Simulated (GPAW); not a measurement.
# InAg in GPAW: convergence with plane-wave cutoff (eV)

Input of the first run (plane-wave cutoff (eV) 200); the others differ in this setting and in those tied to it:

The input run.py:

```python
from ase import Atoms
from ase.dft.bandgap import bandgap
from ase.io import write
from ase.units import GPa
from gpaw import GPAW, PW

atoms = Atoms(['In', 'Ag'],
              cell=[[3.46478866, 0.0, 0.0],
                    [0.0, 3.46478866, 0.0],
                    [0.0, 0.0, 3.46478866]],
              scaled_positions=[[0.5, 0.5, 0.5],
                                [0.0, 0.0, 0.0]],
              pbc=True)

calc = GPAW(mode=PW(200),
            xc='LDA',
            kpts={'size': (8, 8, 8), 'gamma': True},
            occupations={'name': 'fermi-dirac', 'width': 0.05},
            nbands=27,
            convergence={'density': 1e-05, 'energy': 1e-05},
            maxiter=100,
            txt='gpaw.txt')
atoms.calc = calc
energy = atoms.get_potential_energy()
forces = atoms.get_forces()
stress = atoms.get_stress()
calc.write('gs.gpw')
write('result.traj', atoms)
print(f'Energy: {energy:.6f} eV')
print('Forces (eV/A):')
print(forces.round(4))
print('Stress (GPa):', (stress / GPa).round(3))
print('Fermi level:', round(calc.get_fermi_level(), 4), 'eV')
print(f'Gap: {bandgap(calc)[0]:.4f} eV, direct: {bandgap(calc, direct=True)[0]:.4f} eV')
```

Potentials or basis: the program's PAW data sets (release 1.2.1) made for this functional, pw.

The run is started by

```sh
$ OMP_NUM_THREADS=1 python run.py
```

The cell comes from a database or a generator and needn't be the stable form of this composition.

Hardware: 1 thread of Arm Neoverse V2 (shared host).

Task: The values tried are 200, 250, 300, 350, 400, 500, 600, 800, 1000, loosest first. From which on does the pressure stay within 0.1 GPa of the tightest run that finished?

Result: From 600 on.

| plane-wave cutoff (eV) | energy less the tightest run, at zero smearing (meV/atom) | pressure (GPa) | SCF cycles | CPU time (s) | peak memory (GiB) |
| --- | --- | --- | --- | --- | --- |
| 200 | 973.95 | -38.02 | 9 | 5.9 | 0.12 |
| 250 | 513.25 | -7.54 | 9 | 7.1 | 0.13 |
| 300 | 404.17 | -10.68 | 9 | 7.7 | 0.13 |
| 350 | 229.59 | -11.46 | 9 | 9.1 | 0.14 |
| 400 | 98.29 | -9.40 | 9 | 9.6 | 0.14 |
| 500 | 10.41 | -6.22 | 9 | 16 | 0.15 |
| 600 | 1.21 | -5.59 | 9 | 15 | 0.16 |
| 800 | 0.28 | -5.56 | 9 | 29 | 0.19 |
| 1000 | 0.00 | -5.55 | 9 | 40 | 0.22 |

Against the tightest run, the energy stays within 1 meV/atom from 800 on. The tightest run that finished is the yardstick and may itself not be fully converged.
